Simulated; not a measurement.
# NbH₂: a line through an energy map, part 2 of 2

Aim: follow the energy of NbH₂ (Fm-3m, No. 225; 3 atoms in the cell) along one coordinate, engineering shear strain xy, with the other held at strain +e along x and -e along y = −15.00 %.

DFT PBE, scalar-relativistic, plane waves, PAW. The steps go on from the part before.

### 7 Grid point (0.0 %, −15.00 %)

input.yaml reads:

```yaml
crystal:
  lattice:
    - [0.0, 2.6216584947, 2.2797030389]
    - [1.9377475831, 0.0, 2.2797030389]
    - [1.9377475831, 2.6216584947, 0.0]
  atoms:
    - { symbol: Nb, position: [0.0, 0.0, 0.0] }
    - { symbol: H, position: [0.25, 0.25, 0.25] }
    - { symbol: H, position: [0.75, 0.75, 0.75] }
basis:
  ecutwfc: 520.0
kpoints:
  mp_grid: { grid: [16, 16, 16] }
hamiltonian:
  xc: pbe
scf:
  occupations: { method: gaussian, width: 0.15 }
output:
  forces: true
  stress: true
  eigenvalues: true
  write_density: true
  write_potential: true
  elf: true
  volumetric_format: npy
```

Command:

```sh
> dft run input.yaml --threads 1 --pin off --max-ram 2048MiB --backend cpu --events-out ev --progress --plain --runs-dir out
```

The log of the run:

```text
Warning: RAYON_NUM_THREADS=1 ignored (pool sized by the plan → 1); use --threads N
Engine: dft, x86_64-unknown-linux-gnu
Pseudopotentials: kind: paw
Pseudopotential: Nb, paw, valence charge 13, recommended cutoff 420 eV (normal), Nb.paw
Pseudopotential: H, paw, valence charge 1, recommended cutoff 420 eV (normal), H.paw
Functional definition: PBE
  parameter kappa = 0.804
  parameter beta = 0.06672455060314922
  exchange = pbe_x(kappa = kappa, mu = beta*pi^2/3)
  correlation = pbe_c(beta = beta)
Crystal: 3 atoms, lattice volume = 23.162 Å³
Basis set: ecut = 520 eV, 635 PW (Γ), exchange–correlation on 54×48×50 points (8 copies of the dense FFT grid, shifted against one another)
Bands: 12, of which v1, the nominal top of the filled ones, is band 8 counted from 1 (7 counted from 0)
Symmetry: 8 space group operations
Space group: Fmmm (ITA 69), of the structure as read, at distance tolerance 2.9e-5 Å
k-points: 621 of 4096
Non-local potential: Nb, projectors of the file, l = 0: 3, l = 1: 2, l = 2: 2, l = 3: 1
Non-local potential: H, projectors of the file, l = 0: 2, l = 1: 1
PAW form: soft (Blöchl's): semilocal exchange-correlation on the pseudo side does not see the compensation charge
PAW one-centre angular grid: Nb, 590 points (default); XC on 64 Gauss nodes
PAW one-centre angular grid: H, 110 points (default); XC on 64 Gauss nodes
Initial density: superposition of atomic densities (neutral atoms: chi_scale 0, normalization atom), corrected by the library's trained network
Initial wavefunctions: pseudopotential atomic-orbital guess
Functional: x = pbe(κ = 0.804, μ = 0.2195149727645171), c = pbe(β = 0.06672455060314922)
SCF iter   1: F=—  HF=-4584.429668 eV  |F-HF|=—  |Δ(HF+E_count)|=         —  Δρ=3.27e-3  dr2=2.14e-3  ethr=1.77e-3  ⟨swp⟩=5.0  Hψ=39379  notcnv=0
preconditioner: auto → Kerker (q_TF=auto, 2.538 Å⁻¹)  [metal: Δε(μ)=0.009 eV  Ē_g=8.674 eV  σ=0.150 eV  W_gap=0.03  n_scr=10 (ndim 8)  ℏωp=20.4 eV  f_vac=0.000  D(μ)=1.45/eV (n_scr^D=14)]
SCF iter   2: F=—  HF=-4584.430315 eV  |F-HF|=—  |Δ(HF+E_count)|=   6.48e-4  Δρ=1.88e-3  dr2=7.26e-4  ethr=1.43e-5  ⟨swp⟩=1.7  Hψ=13675  notcnv=0
SCF iter   3: F=—  HF=-4584.430458 eV  |F-HF|=—  |Δ(HF+E_count)|=   1.43e-4  Δρ=3.02e-4  dr2=1.84e-5  ethr=4.84e-6  ⟨swp⟩=2.3  Hψ=10690  notcnv=0
SCF iter   4: F=—  HF=-4584.430456 eV  |F-HF|=—  |Δ(HF+E_count)|=   2.04e-6  Δρ=9.47e-5  dr2=1.77e-6  ethr=1.23e-7  ⟨swp⟩=1.8  Hψ=9801  notcnv=0
iter 5 did not close the SCF: its close was put off for the readings that it lacked (scf_convergence_deferred on its scf_iter line)
SCF iter   5: F=-4584.430457 eV  HF=-4584.430457 eV  |F-HF|=9.87e-9  |Δ(HF+E_count)|=   2.54e-7  Δρ=1.75e-5  dr2=4.81e-8  ethr=1.18e-8  ⟨swp⟩=1.9  Hψ=9379  notcnv=0
SCF iter   6: F=-4584.430457 eV  HF=-4584.430457 eV  |F-HF|=1.38e-10  |Δ(HF+E_count)|=   1.42e-8  Δρ=3.55e-6  dr2=1.92e-9  ethr=3.21e-10  ⟨swp⟩=5.7  Hψ=40918  notcnv=0
SCF 1 converged in 6 iterations: F = -4584.430457 eV  dr2 = 1.92e-9
SCF converged after 6 iterations
Free energy (F): -4584.430457 eV
Harris-Foulkes:  -4584.430457 eV  (|F-HF|=1.38e-10)
Internal energy: -4584.414070 eV  (E = F + TS)
E sigma→0 (E₀):  -4584.422263 eV
Entropy (-TS):   -0.016387 eV (-5.462 meV/atom)
Fermi energy:    15.808567 eV
--- Per-component energies (eV) ---
  E_band       = -97.165088
  E_kinetic    = 424.159011
  E_local      = -786.424195  (includes V_loc(G=0)·N_el)
  E_nonlocal   = 122.492883
  E_hartree    = 244.567181
  E_xc         = -194.775077
  E_vxc        = -238.004667  (∫ρ·V_xc dr)
  E_paw        = -3074.360302  (= ΣΔE_a)
  E_vpaw       = -108.521815  (= ΣTr[D̂ρ^β])
  E_aug_tail   = -0.000611  (compensation charges beyond the density's cutoff)
  E_ewald      = -1320.072960
  E_smearing   = -0.016387  (= −TS)
  E_closure    = -0.000000  (closes the sum)
  Σ components = -4584.430457   (vs F -4584.430457, Δ=0.00e0)
--- Forces (eV/Å), atoms counted from 1 ---
  atom   1  Nb     0.00000000     0.00000000    -0.00000000
  atom   2  H      0.00000000    -0.00000000     0.00000000
  atom   3  H     -0.00000000     0.00000000    -0.00000000
  max |Σ_I F_I| component: 9.47e-30 eV/Å
--- Stress (GPa, compression-positive) ---
       13.143741       0.000000      -0.000000
        0.000000      -9.630233      -0.000000
       -0.000000      -0.000000       5.305259
  P = ⅓ Tr σ = 2.9396 GPa (29.396 kbar)
--- Band table (eV; the first three rows and the last of 621) ---
  k-point 0: bands = ["-39.8030", "-15.6723", "-15.5001", "-15.4370", "4.6741", "13.4947", "14.8099", "14.8856", "15.2149", "15.6312", "17.8012", "25.9419"]
  k-point 1: bands = ["-39.7991", "-15.6812", "-15.5173", "-15.4494", "4.7847", "13.3026", "14.2127", "14.9111", "15.1986", "16.6133", "17.7310", "26.0649"]
  k-point 2: bands = ["-39.7878", "-15.7129", "-15.5804", "-15.4631", "5.1024", "12.5059", "13.9858", "15.0559", "15.3570", "17.5136", "17.9656", "26.0811"]
  k-point 620: bands = ["-39.6474", "-16.3107", "-15.9243", "-15.6953", "8.8218", "10.2262", "11.1876", "16.7348", "17.1236", "19.8672", "21.9469", "24.6005"]
```

It took 7.6 s on 1 thread of Intel Xeon 6975P-C (Granite Rapids), shared host; peak memory 0.53 GiB.

The maps below are laid out on this run's own conventional cell (a, b, c = 3.875, 4.559, 5.243 Å).

Density in a lattice plane of the grid's cell (edges 3.88 and 5.24 Å, at 0.250 of the third edge), which holds H.

Ten even steps from '0' (0.23 e/Å³) to '9' (1.51 e/Å³):
```
000000000000000000
000000000000000000
000122100000122100
001366310001366310
001599510001599510
001366310001366310
000122100000122100
000000000000000000
000000000000000000
100000000100000000
000000000000000000
000000000000000000
000122100000122100
001366310001366310
001599510001599510
001366310001366310
000122100000122100
000000000000000000
000000000000000000
100000000100000000
```
Columns run along the first of these edges and rows up along the second, over one cell in 18 and 20 even steps from the bottom left corner. Atoms in the plane (fractional): H at (0.25, 0.75), H at (0.75, 0.25), H at (0.25, 0.25), H at (0.75, 0.75).

ELF in the same plane.

Ten even steps from ' ' (0.13) to '@' (0.99):
```
      ..::::..          ..::::..    
    ..::----::..      ..::----::..  
    --**####**--      --**####**--  
..::**@@@@@@@@**::..::**@@@@@@@@**::
..--##@@@@@@@@##--..--##@@@@@@@@##--
..::**@@@@@@@@**::..::**@@@@@@@@**::
    --**####**--      --**####**--  
    ..::----::..      ..::----::..  
      ..::::..          ..::::..    
........::::..............::::......
      ..::::..          ..::::..    
    ..::----::..      ..::----::..  
    --**####**--      --**####**--  
..::**@@@@@@@@**::..::**@@@@@@@@**::
..--##@@@@@@@@##--..--##@@@@@@@@##--
..::**@@@@@@@@**::..::**@@@@@@@@**::
    --**####**--      --**####**--  
    ..::----::..      ..::----::..  
      ..::::..          ..::::..    
........::::..............::::......
```
Columns run along the first of these edges and rows up along the second, over one cell in 18 and 20 even steps from the bottom left corner. Atoms in the plane (fractional): H at (0.25, 0.75), H at (0.75, 0.25), H at (0.25, 0.25), H at (0.75, 0.75).

Both are smooth fields of the valence electrons: close to the nuclei they are not physical.

Maxima of ELF outside the ion cores: 1.00 at H.

On the map this point reads 114 meV/atom.

### 8 What came out

This closing draws on all 2 parts.

| engineering shear strain xy (%) | step | energy (meV/atom) | slope (meV/atom per %) | pressure (GPa) | largest force on an atom (eV/Å) |
| --- | --- | --- | --- | --- | --- |
| −22.0 | 3 | 254 | −13.5 | 13.3 | 1.03 |
| −16.5 | 4 | 191 | −9.5 | 8.7 | 0.72 |
| −11.0 | 5 | 149 | −6.2 | 5.5 | 0.45 |
| −5.5 | 6 | 123 | −3.2 | 3.6 | 0.22 |
| 0.0 | 7 | 114 | 0.0 | 2.9 | 0.00 |
| 5.5 | – | 123 | 3.2 | 3.6 | 0.22 |
| 11.0 | – | 149 | 6.2 | 5.5 | 0.45 |
| 16.5 | – | 191 | 9.5 | 8.7 | 0.72 |
| 22.0 | – | 254 | 13.5 | 13.3 | 1.03 |

Energies count from the relaxed crystal. Rows without a step come from runs not printed here or follow by symmetry. Slopes come from the forces (and the stress, where the cell changes), not from differences of energies.

What this shows: The lowest point of the line is at 0.0 %, 114 meV/atom from the zero. A fit to energies and slopes at the lowest point and its two neighbours puts the minimum at 0.00 %, with a curvature of about 0.57 meV/atom per %². Divided by the reference volume, that is a stiffness of about 120 GPa for this pattern of strain, with the ions clamped. The highest point computed, at −22.0 %, lies 140 meV/atom above the lowest. This is one cut through a surface in two coordinates; the map's lowest point lies off it. A rigid map gives upper bounds: relaxing the other coordinates can only lower a point.
